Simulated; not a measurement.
**CH₃BrGe: one molecule under many settings**

How do the results and run time of CH₃BrGe respond when the settings are drawn wide?

Program: an electronic-structure code, Gaussian basis. Level of theory: the settings change from run to run. These are calculated values, not measurements.

### 1 The geometry

An earlier PBE0-D4 in a triple-zeta def2 set relaxation fixed the geometry.

SMILES `[CH3][Ge][Br]`, 6 atoms, charge 0, spin multiplicity 1.

Atoms are counted from 1 here; the program's logs count them from 0.

Bond lengths: C1–Ge2 1.985 Å, C1–H4 1.094 Å, C1–H5 1.092 Å, C1–H6 1.094 Å, Ge2–Br3 2.358 Å. Angles: Ge2–C1–H4 109.5°, Ge2–C1–H5 111.1°, Ge2–C1–H6 109.9°, H4–C1–H5 109.4°, H4–C1–H6 107.2°, H5–C1–H6 109.6°, C1–Ge2–Br3 96.4°.

### 2 PBE0/def2-TZVPD

This run has charge -1, multiplicity 2, restricted open-shell orbitals, D4 dispersion, high accuracy.

Input file in.yaml:

```yaml
crystal:
  periodic: [false, false, false]
  atoms:
    - {symbol: C, position_ang: [-0.427645, 0.399023, -0.270724]}
    - {symbol: Ge, position_ang: [0.170794, -0.356330, 1.464641]}
    - {symbol: Br, position_ang: [1.884391, -1.715078, 0.583775]}
    - {symbol: H, position_ang: [0.401590, 0.936157, -0.741181]}
    - {symbol: H, position_ang: [-1.269745, 1.080840, -0.133552]}
    - {symbol: H, position_ang: [-0.717286, -0.408611, -0.949159]}
basis:
  gaussian: {orbitals: def2-TZVPD}
total_charge: -1
magnetization: {spin_polarized: false, initial_magnetization: 1}
hamiltonian: {xc: {name: PBE0}, dispersion: d4}
accuracy: high
```

The run is started by

```
> dft run in.yaml --threads 2 --pin off --events-out ev --progress --plain --max-ram 20480MiB --backend cpu
```

The program printed:

```text
Functional definition: PBE0
  name "PBE0"
  cite "Adamo & Barone, J. Chem. Phys. 110, 6158 (1999) doi:10.1063/1.478522"
  cite "Perdew, Burke & Ernzerhof, Phys. Rev. Lett. 77, 3865 (1996) doi:10.1103/PhysRevLett.77.3865"
  parent pbe
  parameter a = 0.25
  parameter kappa = 0.804
  parameter beta = 0.06672455060314922
  exchange = (1 - a)*pbe_x(kappa = kappa, mu = beta*pi^2/3) + a*exact_x
  correlation = pbe_c(beta = beta)
2674 factors; integrals over basis functions are off by at most 4.5e-9 eV
mean field evaluation 1: about -127633.2170 eV, gradient 3.8e1 eV
mean field evaluation 2: about -127633.2834 eV, gradient 3.8e1 eV
mean field evaluation 4: about -127636.1049 eV, gradient 4.0e0 eV
mean field evaluation 8: about -127636.1595 eV, gradient 4.3e-1 eV
mean field evaluation 16: about -127636.1598 eV, gradient 1.1e-4 eV
mean field -127636.15978675 eV, -4690.5423572668 hartree, gradient 6.9e-8 eV, S^2 0.750000; 0 other end points of the search recorded, 0 dependent functions left out
reference -127636.15978976 eV, -4690.5423573772 hartree; 39, 38 occupied and 136, 137 virtual orbitals, 2674 factors
Total energy: -127636.28537336 eV, -4690.5469724894 hartree
```

Run time: 21 s. Hardware: 2 threads of AMD EPYC 7R13, shared host; peak memory 1.1 GiB.

### 3 PBE-QIDH/aug-pcseg-2

Set apart from the defaults: unrestricted orbitals.

Changes to in.yaml since step 2:

```diff
@@ -10,6 +10,5 @@
 basis:
-  gaussian: {orbitals: def2-TZVPD}
-total_charge: -1
-magnetization: {spin_polarized: false, initial_magnetization: 1}
-hamiltonian: {xc: {name: PBE0}, dispersion: d4}
-accuracy: high
+  gaussian: {orbitals: aug-pcseg-2}
+magnetization: {spin_polarized: true, initial_magnetization: 0}
+hamiltonian: {xc: {name: PBE-QIDH}}
+output: {forces: true}
```

The command is unchanged.

The program printed:

```text
Functional definition: PBE-QIDH
  name "PBE-QIDH"
  cite "Brémond, Sancho-García, Pérez-Jiménez & Adamo, J. Chem. Phys. 141, 031101 (2014) doi:10.1063/1.4890314"
  cite "Perdew, Burke & Ernzerhof, Phys. Rev. Lett. 77, 3865 (1996) doi:10.1103/PhysRevLett.77.3865"
  parameter a = 3^(-1/3)
  parameter c = 1/3
  exchange = (1 - a)*pbe_x + a*exact_x
  correlation = (1 - c)*pbe_c + c*(mp2_os + mp2_ss)
1446 factors; integrals over basis functions are off by at most 9.1e-4 eV
mean field evaluation 1: about -127608.1326 eV, gradient 2.7e1 eV
mean field evaluation 2: about -127608.2003 eV, gradient 2.8e1 eV
mean field evaluation 4: about -127611.9670 eV, gradient 1.5e0 eV
mean field evaluation 8: about -127611.9923 eV, gradient 1.5e-1 eV
mean field evaluation 16: about -127611.9925 eV, gradient 2.8e-4 eV
mean field evaluation 32: about -127611.9876 eV, gradient 2.0e-1 eV
mean field -127611.99252022 eV, -4689.6542266029 hartree, gradient 5.4e-6 eV, S^2 0.000000; 2 other end points of the search recorded, 0 dependent functions left out
19 core orbitals not correlated: weight in the atoms' cores, before any rotation towards them, 1.000 or more for the frozen orbitals, at most 0.000 for the correlated occupied ones
reference -127611.99253643 eV, -4689.6542271984 hartree; 19, 19 occupied and 195, 195 virtual orbitals, 1446 factors
second order -17.64028942 eV of doubles, -0.00000000 eV of singles
the calculation of the forces begins
Total energy: -127617.87263290 eV, -4689.8703167581 hartree
Atom 0 at    -0.427645     0.399023    -0.270724 Å, force     0.024945    -0.021719     0.031754 eV/Å
Atom 1 at     0.170794    -0.356330     1.464641 Å, force     0.066393    -0.014447    -0.325517 eV/Å
Atom 2 at     1.884391    -1.715078     0.583775 Å, force    -0.168855     0.137594     0.067709 eV/Å
Atom 3 at     0.401590     0.936157    -0.741181 Å, force    -0.132670    -0.099235     0.101990 eV/Å
Atom 4 at    -1.269745     1.080840    -0.133552 Å, force     0.156292    -0.128122    -0.014195 eV/Å
Atom 5 at    -0.717286    -0.408611    -0.949159 Å, force     0.053893     0.125929     0.138259 eV/Å
Dipole moment:    -0.370730     0.323275    -0.021880 e Å
```

It took 60 s on 2 threads of AMD EPYC 7R13, shared host; peak memory 1.3 GiB.

Largest force 0.333 eV/Å, dipole 2.36 D, ⟨S²⟩ 0.000.

### 4 BHLYP/cc-pVTZ

Options: atoms shaken by 0.15 Å, the search for lower states set to off.

Input file in.yaml:

```yaml
crystal:
  periodic: [false, false, false]
  atoms:
    - {symbol: C, position_ang: [-0.573221, 0.413281, -0.263143]}
    - {symbol: Ge, position_ang: [0.087713, -0.387885, 1.446987]}
    - {symbol: Br, position_ang: [1.634210, -1.637400, 0.574408]}
    - {symbol: H, position_ang: [0.440237, 1.013015, -0.916507]}
    - {symbol: H, position_ang: [-1.223585, 1.248017, 0.115733]}
    - {symbol: H, position_ang: [-0.895049, -0.244060, -1.029049]}
basis:
  gaussian: {orbitals: cc-pVTZ}
hamiltonian: {xc: {name: BHLYP}}
scf: {lower_state_search: off}
```

Same command.

The program printed:

```text
Functional definition: BHLYP
  name "BHLYP"
  cite "Becke, J. Chem. Phys. 98, 1372 (1993) doi:10.1063/1.464304"
  cite "Becke, Phys. Rev. A 38, 3098 (1988) doi:10.1103/PhysRevA.38.3098"
  cite "Lee, Yang & Parr, Phys. Rev. B 37, 785 (1988) doi:10.1103/PhysRevB.37.785"
  parameter a = 0.5
  exchange = (1 - a)*b88_x + a*exact_x
  correlation = lyp_c
these checks for a lower state are left out or cut short: stability, starts, cluster_reference, orbital_swaps, neighbouring_geometries, increment
1273 factors; their error is unknown
mean field evaluation 1: about -127646.5684 eV, gradient 4.1e1 eV
mean field evaluation 2: about -127646.1168 eV, gradient 4.1e1 eV
mean field evaluation 4: about -127650.5892 eV, gradient 1.2e0 eV
mean field evaluation 8: about -127651.4600 eV, gradient 2.4e-1 eV
mean field evaluation 16: about -127651.4601 eV, gradient 2.2e-5 eV
mean field -127651.46007699 eV, -4691.1046325622 hartree, gradient 6.3e-6 eV, S^2 0.000000; 0 other end points of the search recorded, 0 dependent functions left out
reference -127651.46023377 eV, -4691.1046383237 hartree; 38, 38 occupied and 120, 120 virtual orbitals, 1273 factors
Total energy: -127651.46023377 eV, -4691.1046383237 hartree
Checks for a lower state left out: stability, starts, cluster_reference, orbital_swaps, neighbouring_geometries, increment
```

It took 2 s on 2 threads of AMD EPYC 7R13, shared host.

### 5 PBE/cc-pVDZ

This run has atoms shaken by 0.15 Å, D3(BJ) with three-body dispersion, the search for lower states set to full.

Input file in.yaml:

```yaml
crystal:
  periodic: [false, false, false]
  atoms:
    - {symbol: C, position_ang: [-0.520583, 0.486514, -0.257026]}
    - {symbol: Ge, position_ang: [0.224184, -0.467631, 1.759698]}
    - {symbol: Br, position_ang: [2.021807, -1.677707, 0.372231]}
    - {symbol: H, position_ang: [0.327823, 0.772621, -0.755050]}
    - {symbol: H, position_ang: [-1.406096, 1.227740, -0.127144]}
    - {symbol: H, position_ang: [-0.693322, -0.506938, -0.979813]}
basis:
  gaussian: {orbitals: cc-pVDZ}
hamiltonian: {xc: {name: PBE}, dispersion: d3bjatm}
scf: {lower_state_search: full}
output: {forces: true}
```

Launched as before.

The program printed:

```text
Functional definition: PBE
  name "PBE"
  cite "Perdew, Burke & Ernzerhof, Phys. Rev. Lett. 77, 3865 (1996) doi:10.1103/PhysRevLett.77.3865"
  parent pbe
  parameter kappa = 0.804
  parameter beta = 0.06672455060314922
  exchange = pbe_x(kappa = kappa, mu = beta*pi^2/3)
  correlation = pbe_c(beta = beta)
1089 factors; their error is unknown
mean field evaluation 1: about -127618.3380 eV, gradient 5.7e1 eV
mean field evaluation 2: about -127537.0867 eV, gradient 1.2e2 eV
mean field evaluation 4: about -127627.3465 eV, gradient 1.2e1 eV
mean field evaluation 8: about -127627.9233 eV, gradient 1.0e-1 eV
mean field evaluation 16: about -127627.8984 eV, gradient 4.5e-4 eV
mean field evaluation 32: about -127591.3767 eV, gradient 4.1e1 eV
mean field -127627.89844005 eV, -4690.2387583750 hartree, gradient 2.0e-5 eV, S^2 0.000000; 0 other end points of the search recorded, 0 dependent functions left out
the calculation of the forces begins
reference -127627.89846894 eV, -4690.2387594369 hartree; 38, 38 occupied and 45, 45 virtual orbitals, 1089 factors
Total energy: -127628.03021482 eV, -4690.2436010088 hartree
Atom 0 at    -0.520583     0.486514    -0.257026 Å, force    -3.148480    -3.570248     1.747054 eV/Å
Atom 1 at     0.224184    -0.467631     1.759698 Å, force     0.347613     0.195621    -2.840801 eV/Å
Atom 2 at     2.021807    -1.677707     0.372231 Å, force    -0.878925     0.566113     0.896036 eV/Å
Atom 3 at     0.327823     0.772621    -0.755050 Å, force     2.905881     1.926375    -1.206219 eV/Å
Atom 4 at    -1.406096     1.227740    -0.127144 Å, force     1.284550    -1.114523    -0.477338 eV/Å
Atom 5 at    -0.693322    -0.506938    -0.979813 Å, force    -0.510639     1.996662     1.881267 eV/Å
Dipole moment:    -0.379472     0.267749     0.296490 e Å
```

Wall time 1.8 s (2 threads of AMD EPYC 7R13, shared host).

Largest force 5.071 eV/Å, dipole 2.65 D.

### 6 PBE-QIDH/def2-mTZVPP

Input file in.yaml:

```yaml
crystal:
  periodic: [false, false, false]
  atoms:
    - {symbol: C, position_ang: [-0.427645, 0.399023, -0.270724]}
    - {symbol: Ge, position_ang: [0.170794, -0.356330, 1.464641]}
    - {symbol: Br, position_ang: [1.884391, -1.715078, 0.583775]}
    - {symbol: H, position_ang: [0.401590, 0.936157, -0.741181]}
    - {symbol: H, position_ang: [-1.269745, 1.080840, -0.133552]}
    - {symbol: H, position_ang: [-0.717286, -0.408611, -0.949159]}
basis:
  gaussian: {orbitals: def2-mTZVPP}
hamiltonian: {xc: {name: PBE-QIDH}}
```

Same command.

The program printed:

```text
Functional definition: PBE-QIDH
  name "PBE-QIDH"
  cite "Brémond, Sancho-García, Pérez-Jiménez & Adamo, J. Chem. Phys. 141, 031101 (2014) doi:10.1063/1.4890314"
  cite "Perdew, Burke & Ernzerhof, Phys. Rev. Lett. 77, 3865 (1996) doi:10.1103/PhysRevLett.77.3865"
  parameter a = 3^(-1/3)
  parameter c = 1/3
  exchange = (1 - a)*pbe_x + a*exact_x
  correlation = (1 - c)*pbe_c + c*(mp2_os + mp2_ss)
980 factors; integrals over basis functions are off by at most 1.4e-3 eV
mean field evaluation 1: about -127608.0411 eV, gradient 3.1e1 eV
mean field evaluation 2: about -127608.0427 eV, gradient 3.1e1 eV
mean field evaluation 4: about -127610.4095 eV, gradient 2.4e0 eV
mean field evaluation 8: about -127610.4251 eV, gradient 5.8e-2 eV
mean field evaluation 16: about -127610.4251 eV, gradient 2.9e-5 eV
mean field -127610.42509726 eV, -4689.5966248713 hartree, gradient 6.6e-6 eV, S^2 0.000000; 0 other end points of the search recorded, 0 dependent functions left out
19 core orbitals not correlated: weight in the atoms' cores, before any rotation towards them, 1.000 or more for the frozen orbitals, at most 0.000 for the correlated occupied ones
reference -127610.42510675 eV, -4689.5966252201 hartree; 19, 19 occupied and 68, 68 virtual orbitals, 980 factors
second order -17.51798781 eV of doubles, -0.00000000 eV of singles
Total energy: -127616.26443602 eV, -4689.8112166127 hartree
```

Run time: 3.3 s. Hardware: 2 threads of AMD EPYC 7R13, shared host.

### 7 revPBE/def2-mTZVPP

This run has atoms shaken by 0.15 Å, finite nuclei, D3(BJ) dispersion.

Input file in.yaml:

```yaml
crystal:
  periodic: [false, false, false]
  atoms:
    - {symbol: C, position_ang: [-0.533736, 0.268216, -0.354720]}
    - {symbol: Ge, position_ang: [-0.092891, -0.491423, 1.443255]}
    - {symbol: Br, position_ang: [1.786245, -1.664016, 0.689379]}
    - {symbol: H, position_ang: [0.530964, 0.937454, -0.761106]}
    - {symbol: H, position_ang: [-1.368900, 1.141849, -0.003686]}
    - {symbol: H, position_ang: [-0.526623, -0.560056, -1.076526]}
basis:
  gaussian: {orbitals: def2-mTZVPP, nuclear_model: gaussian}
hamiltonian: {xc: {name: revPBE}, dispersion: d3bj}
output: {forces: true}
```

Same command.

The program printed:

```text
Functional definition: revPBE
  name "revPBE"
  cite "Zhang & Yang, Phys. Rev. Lett. 80, 890 (1998) doi:10.1103/PhysRevLett.80.890"
  cite "Perdew, Burke & Ernzerhof, Phys. Rev. Lett. 77, 3865 (1996) doi:10.1103/PhysRevLett.77.3865"
  parameter kappa = 1.245
  parameter beta = 0.06672455060314922
  exchange = pbe_x(kappa = kappa, mu = beta*pi^2/3)
  correlation = pbe_c(beta = beta)
1067 factors; their error is unknown
mean field evaluation 1: about -127631.8504 eV, gradient 5.8e1 eV
mean field evaluation 2: about -127603.0601 eV, gradient 9.8e1 eV
mean field evaluation 4: about -127639.0711 eV, gradient 6.7e0 eV
mean field evaluation 8: about -127639.2275 eV, gradient 7.5e-2 eV
mean field evaluation 16: about -127639.1872 eV, gradient 6.2e-5 eV
mean field -127639.18724592 eV, -4690.6536143391 hartree, gradient 2.6e-5 eV, S^2 0.000000; 0 other end points of the search recorded, 0 dependent functions left out
the calculation of the forces begins
reference -127639.18728410 eV, -4690.6536157423 hartree; 38, 38 occupied and 68, 68 virtual orbitals, 1067 factors
Total energy: -127639.51509509 eV, -4690.6656625737 hartree
Atom 0 at    -0.533736     0.268216    -0.354720 Å, force     2.005451     4.119370     0.860876 eV/Å
Atom 1 at    -0.092891    -0.491423     1.443255 Å, force    -0.136679     0.161604     0.353902 eV/Å
Atom 2 at     1.786245    -1.664016     0.689379 Å, force     0.663439    -0.532230    -0.080392 eV/Å
Atom 3 at     0.530964     0.937454    -0.761106 Å, force    -2.877171    -1.621032     1.255001 eV/Å
Atom 4 at    -1.368900     1.141849    -0.003686 Å, force     1.534078    -2.524230    -2.047195 eV/Å
Atom 5 at    -0.526623    -0.560056    -1.076526 Å, force    -1.189119     0.396519    -0.342193 eV/Å
Dipole moment:    -0.328097     0.263632    -0.015371 e Å
```

It took 1.7 s on 2 threads of AMD EPYC 7R13, shared host.

Largest force 4.662 eV/Å, dipole 2.02 D.

[end of part 1 of 2]
